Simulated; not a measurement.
# Ge: from a guess to a relaxed structure, part 2 of 3

Aim: relax a trial structure of Ge and see where it ends.

DFT PBE, scalar-relativistic, plane waves, PAW. The steps go on from the part before.

## 3. Relaxation on the finer mesh

The input, input.yaml:

```yaml
crystal:
  lattice:
    - [5.1220328, 0.0, 0.0]
    - [0.0, 5.1220328, 0.0]
    - [0.0, 0.0, 3.11859387]
  atoms:
    - { symbol: Ge, position: [0.79740801, 0.79740801, 0.0] }
    - { symbol: Ge, position: [0.20259199, 0.20259199, 0.0] }
    - { symbol: Ge, position: [0.70259199, 0.29740801, 0.5] }
    - { symbol: Ge, position: [0.29740801, 0.70259199, 0.5] }
basis:
  ecutwfc: 420
kpoints:
  mp_grid: { grid: [10, 10, 14] }
hamiltonian:
  xc: pbe
scf:
  occupations: { method: gaussian, width: 0.1 }
output:
  forces: true
  stress: true
  eigenvalues: true
relax:
  adjacent_minimum: "off"
  f_tol: 0.01
  max_steps: 80
  cell: { stress_tol: 0.05 }
```

On the command line:

```console
$ dft run input.yaml --threads 1 --pin off --max-ram 2560MiB --backend cpu --events-out ev --progress --plain --runs-dir out
```

What it wrote:

```text
Warning: RAYON_NUM_THREADS=1 ignored (pool sized by the plan → 1); use --threads N
Engine: dft, aarch64-unknown-linux-gnu
Pseudopotentials: kind: paw
Pseudopotential: Ge, paw, valence charge 14, recommended cutoff 420 eV (normal), Ge.paw
Functional definition: PBE
  parameter kappa = 0.804
  parameter beta = 0.06672455060314922
  exchange = pbe_x(kappa = kappa, mu = beta*pi^2/3)
  correlation = pbe_c(beta = beta)
Crystal: 4 atoms, lattice volume = 81.817 Å³
Basis set: ecut = 420 eV, 1587 PW (Γ), exchange–correlation on 72×72×48 points (8 copies of the dense FFT grid, shifted against one another)
Bands: 34, of which v1, the nominal top of the filled ones, is band 28 counted from 1 (27 counted from 0)
Symmetry: 16 space group operations
Space group: P42/mnm (ITA 136), of the structure as read, at distance tolerance 4.3e-5 Å
k-points: 168 of 1400
Non-local potential: Ge, projectors of the file, l = 0: 2, l = 1: 2, l = 2: 3, l = 3: 1
PAW form: soft (Blöchl's): semilocal exchange-correlation on the pseudo side does not see the compensation charge
PAW one-centre angular grid: Ge, 590 points (default); XC on 64 Gauss nodes
Initial density: superposition of atomic densities (neutral atoms: chi_scale 0, normalization atom), corrected by the library's trained network
Initial wavefunctions: pseudopotential atomic-orbital guess
Functional: x = pbe(κ = 0.804, μ = 0.2195149727645171), c = pbe(β = 0.06672455060314922)
SCF iter   1: F=—  HF=-17178.555938 eV  |F-HF|=—  |Δ(HF+E_count)|=         —  Δρ=1.08e-3  dr2=4.94e-4  ethr=1.77e-3  ⟨swp⟩=5.7  Hψ=20625  notcnv=0
preconditioner: auto → Kerker (q_TF=auto, 2.561 Å⁻¹)  [metal: Δε(μ)=0.009 eV  Ē_g=21.941 eV  σ=0.100 eV  W_gap=0.05  n_scr=22 (ndim 8)  ℏωp=30.7 eV  f_vac=0.000  D(μ)=1.94/eV (n_scr^D=10)]
SCF iter   2: F=—  HF=-17178.554980 eV  |F-HF|=—  |Δ(HF+E_count)|=   9.57e-4  Δρ=6.66e-4  dr2=2.37e-4  ethr=8.82e-7  ⟨swp⟩=2.0  Hψ=11173  notcnv=0
SCF iter   3: F=—  HF=-17178.555072 eV  |F-HF|=—  |Δ(HF+E_count)|=   9.19e-5  Δρ=3.54e-4  dr2=7.64e-5  ethr=4.24e-7  ⟨swp⟩=2.0  Hψ=8925  notcnv=0
SCF iter   4: F=—  HF=-17178.555043 eV  |F-HF|=—  |Δ(HF+E_count)|=   2.94e-5  Δρ=1.20e-4  dr2=7.12e-6  ethr=1.36e-7  ⟨swp⟩=2.0  Hψ=6831  notcnv=0
SCF iter   5: F=—  HF=-17178.555036 eV  |F-HF|=—  |Δ(HF+E_count)|=   7.14e-6  Δρ=2.46e-5  dr2=4.91e-7  ethr=1.27e-8  ⟨swp⟩=2.0  Hψ=10188  notcnv=0
SCF iter   6: F=-17178.555036 eV  HF=-17178.555036 eV  |F-HF|=2.76e-8  |Δ(HF+E_count)|=   1.11e-7  Δρ=7.70e-6  dr2=2.12e-8  ethr=1.79e-10  ⟨swp⟩=5.9  Hψ=19878  notcnv=0
SCF 1 converged in 6 iterations: F = -17178.555036 eV  dr2 = 2.12e-8
relax step   1: F+E_penalty+E_count = -17178.55503586 eV  Δ(F+E_penalty+E_count) = +0.000e0 eV  max|allowed force component| = 7.934e-2 eV/Å  Δτ_max = 0.0000 Å  P = -2.813 GPa  Ω = 81.817 Å³  (6 SCF iters, dr2 threshold 1.00e-7 eV, accepted)
Crystal: 4 atoms, lattice volume = 76.271 Å³
Basis set: ecut = 420 eV, 1495 PW (Γ), exchange–correlation on 72×72×48 points (8 copies of the dense FFT grid, shifted against one another)
Initial density: handed on by an earlier stage of this run
Initial wavefunctions: those handed on with the density
iter 1 solved again at ethr=3.85e-6 eV; its pass at ethr=3.10e-3 eV (dr2=2.16e-3 eV) is discarded
SCF iter   1: F=—  HF=-17178.613272 eV  |F-HF|=—  |Δ(HF+E_count)|=         —  Δρ=2.16e-3  dr2=2.20e-3  ethr=3.85e-6  ⟨swp⟩=2.2  Hψ=30045  notcnv=0
preconditioner: auto → Kerker (q_TF=auto, 2.591 Å⁻¹)  [metal: Δε(μ)=0.007 eV  Ē_g=22.183 eV  σ=0.100 eV  W_gap=0.04  n_scr=22 (ndim 8)  ℏωp=31.8 eV  f_vac=0.000  D(μ)=1.74/eV (n_scr^D=8)]
SCF iter   2: F=—  HF=-17178.613388 eV  |F-HF|=—  |Δ(HF+E_count)|=   1.16e-4  Δρ=1.38e-3  dr2=9.44e-4  ethr=3.85e-6  ⟨swp⟩=1.0  Hψ=5712  notcnv=0
SCF iter   3: F=—  HF=-17178.613478 eV  |F-HF|=—  |Δ(HF+E_count)|=   9.02e-5  Δρ=2.07e-4  dr2=2.37e-5  ethr=1.69e-6  ⟨swp⟩=2.3  Hψ=9791  notcnv=0
SCF iter   4: F=—  HF=-17178.613364 eV  |F-HF|=—  |Δ(HF+E_count)|=   1.14e-4  Δρ=8.66e-5  dr2=3.72e-6  ethr=4.23e-8  ⟨swp⟩=2.0  Hψ=10381  notcnv=0
SCF iter   5: F=-17178.613365 eV  HF=-17178.613365 eV  |F-HF|=5.12e-8  |Δ(HF+E_count)|=   1.25e-6  Δρ=1.42e-5  dr2=1.65e-7  ethr=7.14e-10  ⟨swp⟩=2.9  Hψ=18863  notcnv=0
the search or the solves at the SCF's close seem to have found levels that the self-consistency loop had missed (the run counts 1). By its estimate they hold under 1e-12 electrons; where the run keeps them, the occupations were computed again with them
SCF 2 converged in 5 iterations: F = -17178.613365 eV  dr2 = 1.65e-7
relax step   2: F+E_penalty+E_count = -17178.61336526 eV  Δ(F+E_penalty+E_count) = -5.833e-2 eV  max|allowed force component| = 7.330e-2 eV/Å  Δτ_max = 0.0449 Å  P = +1.190 GPa  Ω = 76.271 Å³  energy of the carried Pulay correction = +1.061e-3 eV  (5 SCF iters, dr2 threshold 4.00e-7 eV, accepted)
Crystal: 4 atoms, lattice volume = 77.147 Å³
Basis set: ecut = 420 eV, 1511 PW (Γ), exchange–correlation on 72×72×48 points (8 copies of the dense FFT grid, shifted against one another)
iter 1 solved again at ethr=2.01e-6 eV; its pass at ethr=3.10e-3 eV (dr2=1.13e-3 eV) is discarded
SCF iter   1: F=—  HF=-17178.631941 eV  |F-HF|=—  |Δ(HF+E_count)|=         —  Δρ=1.55e-3  dr2=1.14e-3  ethr=2.01e-6  ⟨swp⟩=2.2  Hψ=26990  notcnv=0
preconditioner: auto → Kerker (q_TF=auto, 2.586 Å⁻¹)  [metal: Δε(μ)=0.010 eV  Ē_g=22.176 eV  σ=0.100 eV  W_gap=0.06  n_scr=22 (ndim 8)  ℏωp=31.6 eV  f_vac=0.000  D(μ)=1.69/eV (n_scr^D=8)]
SCF iter   2: F=—  HF=-17178.631881 eV  |F-HF|=—  |Δ(HF+E_count)|=   6.02e-5  Δρ=9.54e-4  dr2=4.98e-4  ethr=2.01e-6  ⟨swp⟩=1.0  Hψ=5712  notcnv=0
SCF iter   3: F=—  HF=-17178.631830 eV  |F-HF|=—  |Δ(HF+E_count)|=   5.12e-5  Δρ=1.01e-4  dr2=5.75e-6  ethr=8.90e-7  ⟨swp⟩=2.0  Hψ=6831  notcnv=0
SCF iter   4: F=—  HF=-17178.631791 eV  |F-HF|=—  |Δ(HF+E_count)|=   3.84e-5  Δρ=3.23e-5  dr2=8.99e-7  ethr=1.03e-8  ⟨swp⟩=2.0  Hψ=10410  notcnv=0
SCF iter   5: F=-17178.631791 eV  HF=-17178.631791 eV  |F-HF|=1.23e-7  |Δ(HF+E_count)|=   6.04e-7  Δρ=1.36e-5  dr2=1.68e-7  ethr=7.14e-10  ⟨swp⟩=5.0  Hψ=24153  notcnv=0
SCF 3 converged in 5 iterations: F = -17178.631791 eV  dr2 = 1.68e-7
relax step   3: F+E_penalty+E_count = -17178.63179058 eV  Δ(F+E_penalty+E_count) = -1.843e-2 eV  max|allowed force component| = 4.940e-2 eV/Å  Δτ_max = 0.0431 Å  P = +0.344 GPa  Ω = 77.147 Å³  energy of the carried Pulay correction = +8.887e-4 eV  (5 SCF iters, dr2 threshold 4.00e-7 eV, accepted)
Crystal: 4 atoms, lattice volume = 76.979 Å³
Basis set: ecut = 420 eV, 1503 PW (Γ), exchange–correlation on 72×72×48 points (8 copies of the dense FFT grid, shifted against one another)
iter 1 solved again at ethr=1.54e-5 eV; its pass at ethr=3.10e-3 eV (dr2=8.60e-3 eV) is discarded
SCF iter   1: F=—  HF=-17178.651619 eV  |F-HF|=—  |Δ(HF+E_count)|=         —  Δρ=4.34e-3  dr2=8.76e-3  ethr=1.54e-5  ⟨swp⟩=1.8  Hψ=29176  notcnv=0
preconditioner: auto → Kerker (q_TF=auto, 2.587 Å⁻¹)  [metal: Δε(μ)=0.025 eV  Ē_g=22.210 eV  σ=0.100 eV  W_gap=0.14  n_scr=22 (ndim 8)  ℏωp=31.7 eV  f_vac=0.000  D(μ)=1.46/eV (n_scr^D=8)]
SCF iter   2: F=—  HF=-17178.650919 eV  |F-HF|=—  |Δ(HF+E_count)|=   7.00e-4  Δρ=2.63e-3  dr2=3.62e-3  ethr=1.54e-5  ⟨swp⟩=1.0  Hψ=5712  notcnv=0
SCF iter   3: F=—  HF=-17178.650430 eV  |F-HF|=—  |Δ(HF+E_count)|=   4.89e-4  Δρ=2.42e-4  dr2=2.81e-5  ethr=6.47e-6  ⟨swp⟩=2.0  Hψ=6821  notcnv=0
SCF iter   4: F=—  HF=-17178.650347 eV  |F-HF|=—  |Δ(HF+E_count)|=   8.39e-5  Δρ=6.72e-5  dr2=3.51e-6  ethr=5.02e-8  ⟨swp⟩=2.0  Hψ=10411  notcnv=0
SCF iter   5: F=—  HF=-17178.650344 eV  |F-HF|=—  |Δ(HF+E_count)|=   2.03e-6  Δρ=3.07e-5  dr2=9.36e-7  ethr=6.27e-9  ⟨swp⟩=2.0  Hψ=10408  notcnv=0
SCF iter   6: F=-17178.650344 eV  HF=-17178.650344 eV  |F-HF|=8.45e-8  |Δ(HF+E_count)|=   3.41e-7  Δρ=1.11e-5  dr2=1.75e-7  ethr=7.14e-10  ⟨swp⟩=5.1  Hψ=21124  notcnv=0
the search or the solves at the SCF's close seem to have found levels that the self-consistency loop had missed (the run counts 4). By its estimate they hold under 1e-12 electrons; where the run keeps them, the occupations were computed again with them
SCF 4 converged in 6 iterations: F = -17178.650344 eV  dr2 = 1.75e-7
relax step   4: F+E_penalty+E_count = -17178.65034407 eV  Δ(F+E_penalty+E_count) = -1.855e-2 eV  max|allowed force component| = 1.276e-2 eV/Å  Δτ_max = 0.1350 Å  P = +0.388 GPa  Ω = 76.979 Å³  energy of the carried Pulay correction = +9.216e-4 eV  (6 SCF iters, dr2 threshold 4.00e-7 eV, accepted)
Crystal: 4 atoms, lattice volume = 77.379 Å³
iter 1 solved again at ethr=2.40e-6 eV; its pass at ethr=3.10e-3 eV (dr2=1.34e-3 eV) is discarded
SCF iter   1: F=—  HF=-17178.658875 eV  |F-HF|=—  |Δ(HF+E_count)|=         —  Δρ=1.63e-3  dr2=1.33e-3  ethr=2.40e-6  ⟨swp⟩=1.9  Hψ=29320  notcnv=0
preconditioner: auto → Kerker (q_TF=auto, 2.585 Å⁻¹)  [metal: Δε(μ)=0.003 eV  Ē_g=22.219 eV  σ=0.100 eV  W_gap=0.02  n_scr=22 (ndim 8)  ℏωp=31.6 eV  f_vac=0.000  D(μ)=1.48/eV (n_scr^D=8)]
SCF iter   2: F=—  HF=-17178.658753 eV  |F-HF|=—  |Δ(HF+E_count)|=   1.21e-4  Δρ=9.97e-4  dr2=5.72e-4  ethr=2.37e-6  ⟨swp⟩=1.0  Hψ=5712  notcnv=0
SCF iter   3: F=—  HF=-17178.658659 eV  |F-HF|=—  |Δ(HF+E_count)|=   9.42e-5  Δρ=1.16e-4  dr2=6.35e-6  ethr=1.02e-6  ⟨swp⟩=1.9  Hψ=6601  notcnv=0
SCF iter   4: F=—  HF=-17178.658583 eV  |F-HF|=—  |Δ(HF+E_count)|=   7.62e-5  Δρ=4.55e-5  dr2=1.23e-6  ethr=1.13e-8  ⟨swp⟩=2.0  Hψ=10404  notcnv=0
SCF iter   5: F=-17178.658582 eV  HF=-17178.658582 eV  |F-HF|=8.68e-8  |Δ(HF+E_count)|=   5.23e-7  Δρ=1.57e-5  dr2=2.02e-7  ethr=7.14e-10  ⟨swp⟩=5.1  Hψ=24317  notcnv=0
SCF 5 converged in 5 iterations: F = -17178.658582 eV  dr2 = 2.02e-7
relax step   5: F+E_penalty+E_count = -17178.65858226 eV  Δ(F+E_penalty+E_count) = -8.238e-3 eV  max|allowed force component| = 9.629e-3 eV/Å  Δτ_max = 0.0509 Å  P = +0.188 GPa  Ω = 77.379 Å³  energy of the carried Pulay correction = +8.432e-4 eV  (5 SCF iters, dr2 threshold 4.00e-7 eV, accepted)
Crystal: 4 atoms, lattice volume = 77.659 Å³
iter 1 solved again at ethr=1.54e-6 eV; its pass at ethr=3.10e-3 eV (dr2=8.64e-4 eV) is discarded
SCF iter   1: F=—  HF=-17178.660698 eV  |F-HF|=—  |Δ(HF+E_count)|=         —  Δρ=1.42e-3  dr2=9.18e-4  ethr=1.54e-6  ⟨swp⟩=2.5  Hψ=28266  notcnv=0
preconditioner: auto → Kerker (q_TF=auto, 2.584 Å⁻¹)  [metal: Δε(μ)=0.002 eV  Ē_g=22.212 eV  σ=0.100 eV  W_gap=0.01  n_scr=22 (ndim 8)  ℏωp=31.5 eV  f_vac=0.000  D(μ)=1.51/eV (n_scr^D=8)]
SCF iter   2: F=—  HF=-17178.660610 eV  |F-HF|=—  |Δ(HF+E_count)|=   8.79e-5  Δρ=8.49e-4  dr2=3.79e-4  ethr=1.54e-6  ⟨swp⟩=1.0  Hψ=5712  notcnv=0
SCF iter   3: F=—  HF=-17178.660544 eV  |F-HF|=—  |Δ(HF+E_count)|=   6.67e-5  Δρ=8.50e-5  dr2=2.56e-6  ethr=6.76e-7  ⟨swp⟩=1.9  Hψ=6590  notcnv=0
SCF iter   4: F=—  HF=-17178.660588 eV  |F-HF|=—  |Δ(HF+E_count)|=   4.49e-5  Δρ=3.60e-5  dr2=5.05e-7  ethr=2.93e-10  ⟨swp⟩=5.8  Hψ=24838  notcnv=0
SCF iter   5: F=-17178.660588 eV  HF=-17178.660588 eV  |F-HF|=3.39e-9  |Δ(HF+E_count)|=   9.93e-8  Δρ=1.12e-5  dr2=7.96e-8  ethr=2.93e-10  ⟨swp⟩=5.0  Hψ=24131  notcnv=0
SCF 6 converged in 5 iterations: F = -17178.660588 eV  dr2 = 7.96e-8
relax step   6: F+E_penalty+E_count = -17178.66058834 eV  Δ(F+E_penalty+E_count) = -2.006e-3 eV  max|allowed force component| = 3.274e-3 eV/Å  Δτ_max = 0.0473 Å  P = -0.001 GPa  Ω = 77.659 Å³  energy of the carried Pulay correction = +7.887e-4 eV  (5 SCF iters, dr2 threshold 1.64e-7 eV, accepted)
Crystal: 4 atoms, lattice volume = 77.666 Å³
Basis set: ecut = 420 eV, 1507 PW (Γ), exchange–correlation on 72×72×48 points (8 copies of the dense FFT grid, shifted against one another)
iter 1 solved again at ethr=4.34e-7 eV; its pass at ethr=3.10e-3 eV (dr2=2.43e-4 eV) is discarded
SCF iter   1: F=—  HF=-17178.660818 eV  |F-HF|=—  |Δ(HF+E_count)|=         —  Δρ=7.76e-4  dr2=2.77e-4  ethr=4.34e-7  ⟨swp⟩=2.5  Hψ=27502  notcnv=0
preconditioner: auto → Kerker (q_TF=auto, 2.584 Å⁻¹)  [metal: Δε(μ)=0.009 eV  Ē_g=22.213 eV  σ=0.100 eV  W_gap=0.05  n_scr=22 (ndim 8)  ℏωp=31.5 eV  f_vac=0.000  D(μ)=1.53/eV (n_scr^D=8)]
SCF iter   2: F=—  HF=-17178.660791 eV  |F-HF|=—  |Δ(HF+E_count)|=   2.72e-5  Δρ=4.64e-4  dr2=1.14e-4  ethr=4.34e-7  ⟨swp⟩=1.0  Hψ=5712  notcnv=0
SCF iter   3: F=—  HF=-17178.660773 eV  |F-HF|=—  |Δ(HF+E_count)|=   1.81e-5  Δρ=4.60e-5  dr2=7.23e-7  ethr=2.04e-7  ⟨swp⟩=2.0  Hψ=6631  notcnv=0
SCF iter   4: F=—  HF=-17178.660838 eV  |F-HF|=—  |Δ(HF+E_count)|=   6.57e-5  Δρ=1.52e-5  dr2=9.47e-8  ethr=1.29e-9  ⟨swp⟩=2.0  Hψ=10419  notcnv=0
SCF iter   5: F=—  HF=-17178.660838 eV  |F-HF|=—  |Δ(HF+E_count)|=   1.02e-7  Δρ=5.57e-6  dr2=1.89e-8  ethr=3.02e-11  ⟨swp⟩=4.2  Hψ=20756  notcnv=0
SCF iter   6: F=-17178.660838 eV  HF=-17178.660838 eV  |F-HF|=7.28e-11  |Δ(HF+E_count)|=   2.35e-9  Δρ=1.38e-6  dr2=1.52e-9  ethr=3.02e-11  ⟨swp⟩=4.0  Hψ=17080  notcnv=0
SCF 7 converged in 6 iterations: F = -17178.660838 eV  dr2 = 1.52e-9
relax step   7: F+E_penalty+E_count = -17178.66083822 eV  Δ(F+E_penalty+E_count) = -2.499e-4 eV  max|allowed force component| = 5.386e-4 eV/Å  Δτ_max = 0.0258 Å  P = +0.025 GPa  Ω = 77.666 Å³  energy of the carried Pulay correction = +7.873e-4 eV  (6 SCF iters, dr2 threshold 1.69e-8 eV, accepted)
Initial wavefunctions: pseudopotential atomic-orbital guess (no wavefunctions were taken with the density)
iter 1 solved again at ethr=1.77e-8 eV; its pass at ethr=3.10e-3 eV (dr2=9.92e-6 eV) is discarded
SCF iter   1: F=—  HF=-17178.659942 eV  |F-HF|=—  |Δ(HF+E_count)|=         —  Δρ=2.93e-5  dr2=1.64e-7  ethr=1.77e-8  ⟨swp⟩=2.9  Hψ=33278  notcnv=0
preconditioner: auto → Kerker (q_TF=auto, 2.584 Å⁻¹)  [metal: Δε(μ)=0.008 eV  Ē_g=22.213 eV  σ=0.100 eV  W_gap=0.05  n_scr=22 (ndim 8)  ℏωp=31.5 eV  f_vac=0.000  D(μ)=1.54/eV (n_scr^D=8)]
SCF iter   2: F=—  HF=-17178.660011 eV  |F-HF|=—  |Δ(HF+E_count)|=   6.86e-5  Δρ=3.05e-5  dr2=3.31e-7  ethr=2.93e-10  ⟨swp⟩=2.0  Hψ=10418  notcnv=0
SCF iter   3: F=—  HF=-17178.660011 eV  |F-HF|=—  |Δ(HF+E_count)|=   1.20e-7  Δρ=1.28e-5  dr2=6.45e-8  ethr=2.93e-10  ⟨swp⟩=2.7  Hψ=9478  notcnv=0
SCF iter   4: F=—  HF=-17178.660011 eV  |F-HF|=—  |Δ(HF+E_count)|=   2.34e-8  Δρ=1.59e-6  dr2=1.71e-9  ethr=1.15e-10  ⟨swp⟩=2.6  Hψ=9043  notcnv=0
SCF iter   5: F=-17178.660011 eV  HF=-17178.660011 eV  |F-HF|=1.46e-11  |Δ(HF+E_count)|=   1.40e-9  Δρ=2.52e-7  dr2=3.87e-11  ethr=1.00e-12  ⟨swp⟩=3.0  Hψ=22794  notcnv=0
SCF 8 converged in 5 iterations: F = -17178.660011 eV  dr2 = 3.87e-11
relax step   8: F+E_penalty+E_count = -17178.66001096 eV  Δ(F+E_penalty+E_count) = +8.273e-4 eV  max|allowed force component| = 5.372e-4 eV/Å  Δτ_max = 0.0000 Å  P = +0.031 GPa  Ω = 77.666 Å³  stress off target by 3.96e-2 GPa  SCF on the basis re-selected at this cell (its energy is not comparable with the rows above)  (5 SCF iters)
basis re-selected at this cell: Δ(F+E_penalty+E_count) = +8.273e-4 eV, ΔP = +0.006 GPa vs the last step (what re-selecting the basis moved, of the pressure what is left beyond the Pulay correction that the steps carried, after the strain that the cell walked since its last selection, with what the two solves' SCF thresholds leave and, on support functions, any second-order correction that the steps lacked; it is no measure of the basis error at this ecutwfc). This SCF's stress stands 3.96e-2 GPa from its target on what of the cell is left free (relax.cell.stress_tol is 5.00e-2 GPa) and its largest allowed force component is 5.37e-4 eV/Å (relax.f_tol is 1.00e-2 eV/Å): within both
SCF converged after 5 iterations
Free energy (F): -17178.660011 eV
Harris-Foulkes:  -17178.660011 eV  (|F-HF|=1.46e-11)
Internal energy: -17178.652336 eV  (E = F + TS)
E sigma→0 (E₀):  -17178.656173 eV
Entropy (-TS):   -0.007675 eV (-1.919 meV/atom)
Fermi energy:    10.682807 eV
--- Per-component energies (eV) ---
  E_band       = -474.235716
  E_kinetic    = 439.521477
  E_local      = -8613.341563  (includes V_loc(G=0)·N_el)
  E_nonlocal   = 1659.504899
  E_hartree    = 3760.310861
  E_xc         = -301.918286
  E_vxc        = -257.384517  (∫ρ·V_xc dr)
  E_paw        = -8063.972461  (= ΣΔE_a)
  E_vpaw       = -1223.159472  (= ΣTr[D̂ρ^β])
  E_aug_tail   = 0.001325  (compensation charges beyond the density's cutoff)
  E_ewald      = -6058.758588
  E_smearing   = -0.007675  (= −TS)
  E_closure    = -0.000000  (closes the sum)
  Σ components = -17178.660011   (vs F -17178.660011, Δ=0.00e0)
--- Forces (eV/Å), atoms counted from 1 ---
  atom   1  Ge     0.00053724     0.00053724     0.00000000
  atom   2  Ge    -0.00053724    -0.00053724     0.00000000
  atom   3  Ge    -0.00053724     0.00053724     0.00000000
  atom   4  Ge     0.00053724    -0.00053724     0.00000000
  max |Σ_I F_I| component: 5.42e-19 eV/Å
--- Stress (GPa, compression-positive) ---
        0.026153       0.000000       0.000000
        0.000000       0.026153       0.000000
        0.000000       0.000000       0.039586
  P = ⅓ Tr σ = 0.0306 GPa (0.306 kbar)
--- Band table (eV; the first three rows and the last of 168) ---
  k-point 0: bands = ["-14.0959", "-14.0719", "-14.0605", "-14.0573", "-14.0573", "-14.0527", "-14.0527", "-14.0368", "-14.0368", "-14.0236", "-14.0096", "-14.0096", "-13.9859", "-13.9859", "-13.9617", "-13.9492", "-13.9492", "-13.9403", "-13.9403", "-13.9281", "-2.2672", "2.3254", "2.3254", "5.1718", "5.1720", "6.9798", "9.0505", "9.0505", "13.2963", "14.2206", "17.0354", "17.0354", "17.2560", "18.6539"]
  k-point 1: bands = ["-14.0908", "-14.0700", "-14.0591", "-14.0532", "-14.0532", "-14.0529", "-14.0529", "-14.0371", "-14.0371", "-14.0203", "-14.0091", "-14.0091", "-13.9858", "-13.9858", "-13.9628", "-13.9519", "-13.9519", "-13.9435", "-13.9435", "-13.9297", "-2.1829", "2.4021", "2.4021", "5.2613", "5.2616", "6.9958", "9.1383", "9.1383", "12.3719", "14.3003", "16.2184", "16.2184", "18.3911", "18.5701"]
  k-point 2: bands = ["-14.0766", "-14.0642", "-14.0549", "-14.0532", "-14.0531", "-14.0420", "-14.0420", "-14.0380", "-14.0380", "-14.0110", "-14.0074", "-14.0074", "-13.9854", "-13.9854", "-13.9659", "-13.9594", "-13.9594", "-13.9525", "-13.9525", "-13.9347", "-1.9299", "2.6316", "2.6316", "5.5291", "5.5294", "6.9776", "9.4008", "9.4008", "10.8521", "14.5397", "14.5996", "14.5996", "16.9974", "16.9975"]
  k-point 167: bands = ["-14.0904", "-14.0904", "-14.0904", "-14.0904", "-14.0564", "-14.0564", "-14.0564", "-14.0564", "-13.9851", "-13.9851", "-13.9851", "-13.9851", "-13.9551", "-13.9551", "-13.9551", "-13.9551", "-13.9330", "-13.9330", "-13.9330", "-13.9330", "3.8671", "3.8671", "3.8671", "3.8671", "5.7553", "5.7553", "5.7553", "5.7553", "14.3647", "14.3647", "14.3647", "14.3647", "16.0543", "16.0544"]
--- Relaxed structure (7 steps of the walk, 7 accepted, 1 SCFs on fresh bases) ---
  F+E_penalty+E_count = -17178.66001096 eV   max|allowed force component| = 5.372e-4 eV/Å   (the final SCF, on the basis selected at the relaxed cell)
  cell:  # Å, volume = 77.6658 Å³
    - [5.081398041108033, 0.0, 0.0]
    - [0.0, 5.081398041108033, 0.0]
    - [0.0, 0.0, 3.0078994202891116]
  atoms:
    - { symbol: Ge, position: [0.7495145279605538, 0.7495145279605538, 0.0] }
    - { symbol: Ge, position: [0.2504854720394461, 0.2504854720394461, 0.0] }
    - { symbol: Ge, position: [0.7504854720394463, 0.24951452796055396, 0.5] }
    - { symbol: Ge, position: [0.24951452796055396, 0.7504854720394463, 0.5] }
```

It took 2.7 min on 1 thread of Arm Neoverse V2, shared host; peak memory 0.58 GiB.

Step by step:

| step | E - E(step 1) (eV/cell) | largest force component (eV/Å) | pressure (GPa) | volume (Å³) |
| --- | --- | --- | --- | --- |
| 1 | 0.0000 | 0.0793 | -2.81 | 81.82 |
| 2 | -0.0583 | 0.0733 | 1.19 | 76.27 |
| 3 | -0.0768 | 0.0494 | 0.34 | 77.15 |
| 4 | -0.0953 | 0.0128 | 0.39 | 76.98 |
| 5 | -0.1035 | 0.0096 | 0.19 | 77.38 |
| 6 | -0.1056 | 0.0033 | 0.00 | 77.66 |
| 7 | -0.1058 | 0.0005 | 0.02 | 77.67 |
| 8 | -0.1050 | 0.0005 | 0.03 | 77.67 |

Step 1 is the start. Step 8 repeats the geometry before it on a plane-wave basis chosen anew for that cell, so its energy need not be comparable with the rows above.

|  | before | after | change |
| --- | --- | --- | --- |
| a (Å) | 5.122 | 5.081 | -0.8 % |
| b (Å) | 5.122 | 5.081 | -0.8 % |
| c (Å) | 3.119 | 3.008 | -3.5 % |
| volume (Å³/atom) | 20.45 | 19.42 | -5.1 % |
| shortest distance (Å) | 2.935 | 2.952 | +0.6 % |
| space group (0.01 Å) | P4_2/mnm | I4/mmm | changed |

Forces and stress were held to the start's 16 operations: a distortion of lower symmetry was not tested.

(Continued in part 3 of 3.)
